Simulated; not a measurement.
**MnPt3: elastic constants**

This session takes MnPt3 and sets out to read the electric field gradients at the nuclei and compute the elastic constants.

Computed with an electronic-structure code (DFT LDA, scalar-relativistic, plane waves, PAW, unless a step's input says otherwise).

1 further run of the same task is left out (set aside as unsound or not needed).

### Step 1. Starting point

Symmetry: Pm-3m, No. 221, cubic system. Conventional cell: a = 3.842 Å, b = 3.842 Å, c = 3.842 Å, α = 90.00°, β = 90.00°, γ = 90.00°. Around Mn (site symmetry m-3m) lie 12 Pt at 2.72 Å. Around Pt (site symmetry 4/mmm) lie 4 Mn at 2.72 Å and 8 Pt at 2.72 Å.

Structure file:

```
CELL_PARAMETERS angstrom
3.84226 0.00000 0.00000
0.00000 3.84226 0.00000
0.00000 0.00000 3.84226
ATOMIC_POSITIONS crystal
Mn 0.00000 0.00000 0.00000
Pt 0.00000 0.50000 0.50000
Pt 0.50000 0.00000 0.50000
Pt 0.50000 0.50000 0.00000
```

It is the result of an earlier relaxation at this level (volume 14.18 Å³/atom; gap on the mesh: none (metal), site moments up to 3.6 μB).

### Step 2. Electric field gradients at the nuclei

Input file input.yaml:

```yaml
crystal:
  lattice:
    - [3.8422642413, 0.0, 0.0]
    - [0.0, 3.8422642413, 0.0]
    - [0.0, 0.0, 3.8422642413]
  atoms:
    - { symbol: Mn, position: [0.0, 0.0, 0.0], spin: 3.91 }
    - { symbol: Pt, position: [0.0, 0.5, 0.5], spin: 0.17 }
    - { symbol: Pt, position: [0.5, 0.0, 0.5], spin: 0.17 }
    - { symbol: Pt, position: [0.5, 0.5, 0.0], spin: 0.17 }
basis:
  ecutwfc: 420
kpoints:
  mp_grid: { grid: [12, 12, 12] }
hamiltonian:
  xc: lda
scf:
  occupations: { method: gaussian, width: 0.2 }
output:
  forces: true
  stress: true
  eigenvalues: true
  populations: true
  efg: {}
magnetization:
  spin_polarized: true
checkpoint:
  read: start.run
  write: ck
  compress: false
  write_wavefunctions: false
  write_every: 100000
```

Launch:

```sh
$ dft run input.yaml --threads 2 --pin off --max-ram 6144MiB --backend cpu --events-out ev --progress --plain --runs-dir out
```

Output:

```text
Warning: checkpoint.read: spin seed differs: saved 2a185a9f5377…, current 3fcff9bb36d1…; the loaded state replaces the seed-built initial guess (but the starting_ns of a DFT+U solve that opens without the state's occupation matrices), so the run may converge into the producing seed's basin, or, where the symmetry group that follows from this deck's starting moments and starting_ns does not hold the saved magnetisation, lose that magnetisation at its first build. Where atoms have moved since the state was saved, this difference can also decide whether moments are moved with them. A self-consistent run of this deck without the state starts from its starting moments and, under a DFT+U term, its starting_ns
Warning: RAYON_NUM_THREADS=2 ignored (pool sized by the plan → 2); use --threads N
Pt: output.efg is read without spin–orbit coupling, which moves field gradients at and beside such atoms by some per cent and up to a factor of two; PAW files take it under magnetization.noncollinear and magnetization.spin_orbit
Engine: dft, x86_64-unknown-linux-gnu
Pseudopotentials: kind: paw
Pseudopotential: Mn, paw, valence charge 15, recommended cutoff 420 eV (normal), Mn.paw
Pseudopotential: Pt, paw, valence charge 18, recommended cutoff 420 eV (normal), Pt.paw
Functional definition: SPW92
  exchange = slater_x
  correlation = pw_c
Crystal: 4 atoms, lattice volume = 56.723 Å³
Basis set: ecut = 420 eV, 1141 PW (Γ)
Bands: 45, of which v1, the nominal top of the filled ones, is band 35 counted from 1 (34 counted from 0)
Symmetry: 48 space group operations
Space group: Pm-3m (ITA 221), of the structure as read, at distance tolerance 3.8e-5 Å
Magnetic group: BNS 221.92 (UNI 1594), of the structure as read, at distance tolerance 3.8e-5 Å
k-points: 84 of 1728
Non-local potential: Mn, projectors of the file, l = 0: 3, l = 1: 2, l = 2: 3, l = 3: 1
Non-local potential: Pt, projectors of the file, l = 0: 3, l = 1: 2, l = 2: 2, l = 3: 1
PAW form: soft (Blöchl's): semilocal exchange-correlation on the pseudo side does not see the compensation charge
PAW frozen core: Mn, regenerated for the run's functional, and the local potential with it (the file was generated under x = pbe(κ = 0.804, μ = 0.2195149727645171), c = pbe(β = 0.06672455060314922))
PAW frozen core: Pt, regenerated for the run's functional, and the local potential with it (the file was generated under x = pbe(κ = 0.804, μ = 0.2195149727645171), c = pbe(β = 0.06672455060314922))
PAW one-centre angular grid: Mn, 590 points (default); XC on 64 Gauss nodes
PAW one-centre angular grid: Pt, 590 points (default); XC on 64 Gauss nodes
Initial density: read from a saved state, or passed on in memory by an earlier SCF of this step, an earlier step, the calling program or the single point that the run made first
Starting moments: Σ|m| = 4.42 μB on 4 of 4 sites; this step starts from the density that it was given
Initial wavefunctions: pseudopotential atomic-orbital guess
Functional: x = slater, c = lda
iter 1 solved again at ethr=2.85e-8 eV; its pass at ethr=3.10e-3 eV (dr2=1.97e-5 eV) is discarded
SCF iter   1: F=—  HF=-40577.251207 eV  |F-HF|=—  |Δ(HF+E_count)|=         —  Δρ=5.42e-7 (↑5.42e-7 ↓4.94e-7)  dr2=1.40e-10  dr2_m=1.10e-10  M=4.087 μB ∫|m|=4.217 μB  β_m=0.30  ethr=2.85e-8  ⟨swp⟩=3.2  Hψ=46727  notcnv=0
eigensolver tolerance schedule: the retry pair's looser diagonalisation over-reported the residual by 140897.38 of it (diagonalisation noise at an unbounded share of the residual, at the tolerance the schedule requests for it); recorded, not acted on — ethr = c·dr2/N_el stays at c = 1.0e-1
preconditioner: auto → Kerker (q_TF=auto, 2.819 Å⁻¹)  [metal: Δε(μ)=0.010 eV  Ē_g=9.690 eV  σ=0.200 eV  W_gap=0.03  n_scr=18 (ndim 8)  ℏωp=30.0 eV  f_vac=0.000  D(μ)=3.25/eV (n_scr^D=26)]
spin=Collinear: Kerker preconditioning applied to the charge; magnetization (m = ρ↑ − ρ↓) channel mixes plain (no charge-response kernel on spin).
SCF iter   2: F=-40577.251207 eV  HF=-40577.251207 eV  |F-HF|=1.46e-11  |Δ(HF+E_count)|=   7.66e-9  Δρ=1.54e-7 (↑1.54e-7 ↓1.18e-7)  dr2=1.13e-11  dr2_m=6.56e-12  M=4.087 μB ∫|m|=4.217 μB  ethr=1.00e-12  ⟨swp⟩=6.7  Hψ=28045  notcnv=0
SCF 1 converged in 2 iterations: F = -40577.251207 eV  dr2 = 1.13e-11
SCF converged after 2 iterations
Magnetization: 4.0873 μB (36.5437 up, 32.4563 down)
Absolute magnetization: 4.2187 μB (∫|ρ↑−ρ↓|, with the PAW one-centre terms)
Spin contamination: 0.2065 ħ² per cell (⟨S²⟩ above its minimum at these occupations)
Per-site moments (μB) at R_I (Å): [(3.554394388957348, 1.1207175788051988), (0.1585395640125658, 1.1207175788051988), (0.15853956401256583, 1.1207175788051988), (0.158539564012566, 1.1207175788051988)]
Free energy (F): -40577.251207 eV
Harris-Foulkes:  -40577.251207 eV  (|F-HF|=1.46e-11)
Internal energy: -40577.186289 eV  (E = F + TS)
E sigma→0 (E₀):  -40577.218748 eV
Entropy (-TS):   -0.064918 eV (-16.230 meV/atom)
Fermi energy:    22.377542 eV
--- Per-component energies (eV) ---
  E_band       = -576.973547
  E_kinetic    = 2222.721150
  E_local      = -6059.576329  (includes V_loc(G=0)·N_el)
  E_nonlocal   = 869.471701
  E_hartree    = 2317.255768
  E_xc         = -896.509275
  E_vxc        = -1056.693452  (∫ρ·V_xc dr)
  E_paw        = -28777.964751  (= ΣΔE_a)
  E_vpaw       = -1187.408933  (= ΣTr[D̂ρ^β])
  E_aug_tail   = 0.000493  (compensation charges beyond the density's cutoff)
  E_ewald      = -10254.360608
  E_core_change = 1.775561  (= ΣΔE_core)
  E_smearing   = -0.064918  (= −TS)
  E_closure    = 0.000000  (closes the sum)
  Σ components = -40577.251207   (vs F -40577.251207, Δ=0.00e0)
--- Forces (eV/Å), atoms counted from 1 ---
  atom   1  Mn     0.00000000    -0.00000000     0.00000000
  atom   2  Pt    -0.00000000    -0.00000000     0.00000000
  atom   3  Pt    -0.00000000    -0.00000000     0.00000000
  atom   4  Pt    -0.00000000    -0.00000000     0.00000000
  max |Σ_I F_I| component: 1.30e-28 eV/Å
--- Stress (GPa, compression-positive) ---
        0.000024       0.000000       0.000000
       -0.000000       0.000024       0.000000
        0.000000       0.000000       0.000024
  P = ⅓ Tr σ = 0.0000 GPa (0.000 kbar)
--- PAW observables at the nuclei: V_zz in 10²¹ V/m², potentials from the cell's mean, atoms counted from 1 ---
  atom   1  Mn V_zz =    +0.000000   η = 0.0000   by run symmetry: forbidden
            electrostatic potential = -3045.519669 V   contact ρ = 87277.131193 e/Å³   contact ρ_s (e/Å³): all electrons -3.263944, valence +4.536036
  atom   2  Pt V_zz =    -2.168646   η = 0.0000   by run symmetry: allowed
            electrostatic potential = -16127.489075 V   contact ρ = 12038617.892947 e/Å³   contact ρ_s (e/Å³): all electrons -9.055301, valence -8.313047
  atom   3  Pt V_zz =    -2.168646   η = 0.0000   by run symmetry: allowed
            electrostatic potential = -16127.489075 V   contact ρ = 12038617.892947 e/Å³   contact ρ_s (e/Å³): all electrons -9.055301, valence -8.313047
  atom   4  Pt V_zz =    -2.168646   η = 0.0000   by run symmetry: allowed
            electrostatic potential = -16127.489075 V   contact ρ = 12038617.892947 e/Å³   contact ρ_s (e/Å³): all electrons -9.055301, valence -8.313047
--- Band table (eV; the first three rows and the last of 168) ---
  k-point 0 ↑: bands = ["-76.4332", "-76.3885", "-76.3885", "-57.8238", "-30.7632", "-30.7632", "-30.7632", "-30.4896", "-30.4896", "-30.4896", "-30.3644", "-30.3644", "-30.3644", "-26.9203", "-26.9203", "-26.9203", "12.0858", "14.8943", "15.5730", "15.5730", "15.7624", "15.7624", "15.7624", "18.8312", "18.8312", "18.8312", "20.7605", "20.7605", "22.0658", "22.0658", "22.3176", "22.3176", "22.3176", "22.5002", "22.9924", "22.9924", "22.9924", "24.0518", "24.0518", "24.0518", "31.1449", "31.1449", "33.0671", "33.5187", "33.5187"]
  k-point 1 ↑: bands = ["-76.4325", "-76.3891", "-76.3885", "-57.8238", "-30.7593", "-30.7593", "-30.7567", "-30.4907", "-30.4907", "-30.4899", "-30.3715", "-30.3672", "-30.3672", "-26.9209", "-26.9205", "-26.9205", "12.1804", "14.9569", "15.6025", "15.6500", "15.7972", "15.8197", "15.8197", "18.7744", "18.8691", "18.8691", "20.6994", "20.7821", "21.9747", "21.9754", "21.9754", "22.0267", "22.3169", "22.4125", "22.6146", "22.6146", "22.9927", "23.6063", "24.7158", "24.7158", "31.0777", "31.3014", "33.1111", "33.5861", "33.5861"]
  k-point 2 ↑: bands = ["-76.4305", "-76.3911", "-76.3885", "-57.8238", "-30.7483", "-30.7483", "-30.7376", "-30.4941", "-30.4941", "-30.4907", "-30.3920", "-30.3748", "-30.3748", "-26.9227", "-26.9212", "-26.9212", "12.4593", "15.1358", "15.6822", "15.8742", "15.8991", "15.9906", "15.9906", "18.6130", "18.9796", "18.9796", "20.5194", "20.8454", "21.1510", "21.1510", "21.7205", "21.8758", "22.1939", "22.2195", "22.2195", "22.3151", "22.5653", "22.9934", "25.7950", "25.7950", "30.8938", "31.1704", "33.5287", "33.5287", "34.0275"]
  k-point 83 ↓: bands = ["-76.3054", "-76.3054", "-76.3054", "-54.0686", "-30.8098", "-30.5798", "-30.5798", "-30.5798", "-30.3007", "-30.3007", "-30.2353", "-30.2353", "-30.2353", "-23.2767", "-23.2767", "-23.2767", "15.2676", "15.2676", "15.2676", "15.4733", "18.3055", "18.3055", "18.3055", "19.3629", "19.3629", "19.3629", "20.1589", "20.1589", "21.8386", "21.9568", "21.9568", "21.9568", "22.6247", "22.6247", "22.6247", "24.1870", "24.1870", "24.1870", "24.4939", "24.4939", "28.5607", "28.5607", "28.5607", "30.9292", "37.1902"]
--- Löwdin populations: 4 sites ---
  site symbol       q [e]    m [muB]
     0     Mn     14.5270     3.6618
     1     Pt     17.9354     0.1565
     2     Pt     17.9354     0.1565
     3     Pt     17.9354     0.1565
  spilling = 0.009663 (of n_electrons = 69.000000)
```

Run time: 9.3 s. Hardware: 2 threads of Oxide Virtual Turin-like (Zen 5), shared host; peak memory 0.65 GiB.

Field gradients at the distinct sites:

| atom | V_zz (10²¹ V/m²) | η |
| --- | --- | --- |
| Mn1 | 0.000 | zero by symmetry |
| Pt2 | -2.17 | 0.00 |

(Continued in part 2 of 2.)
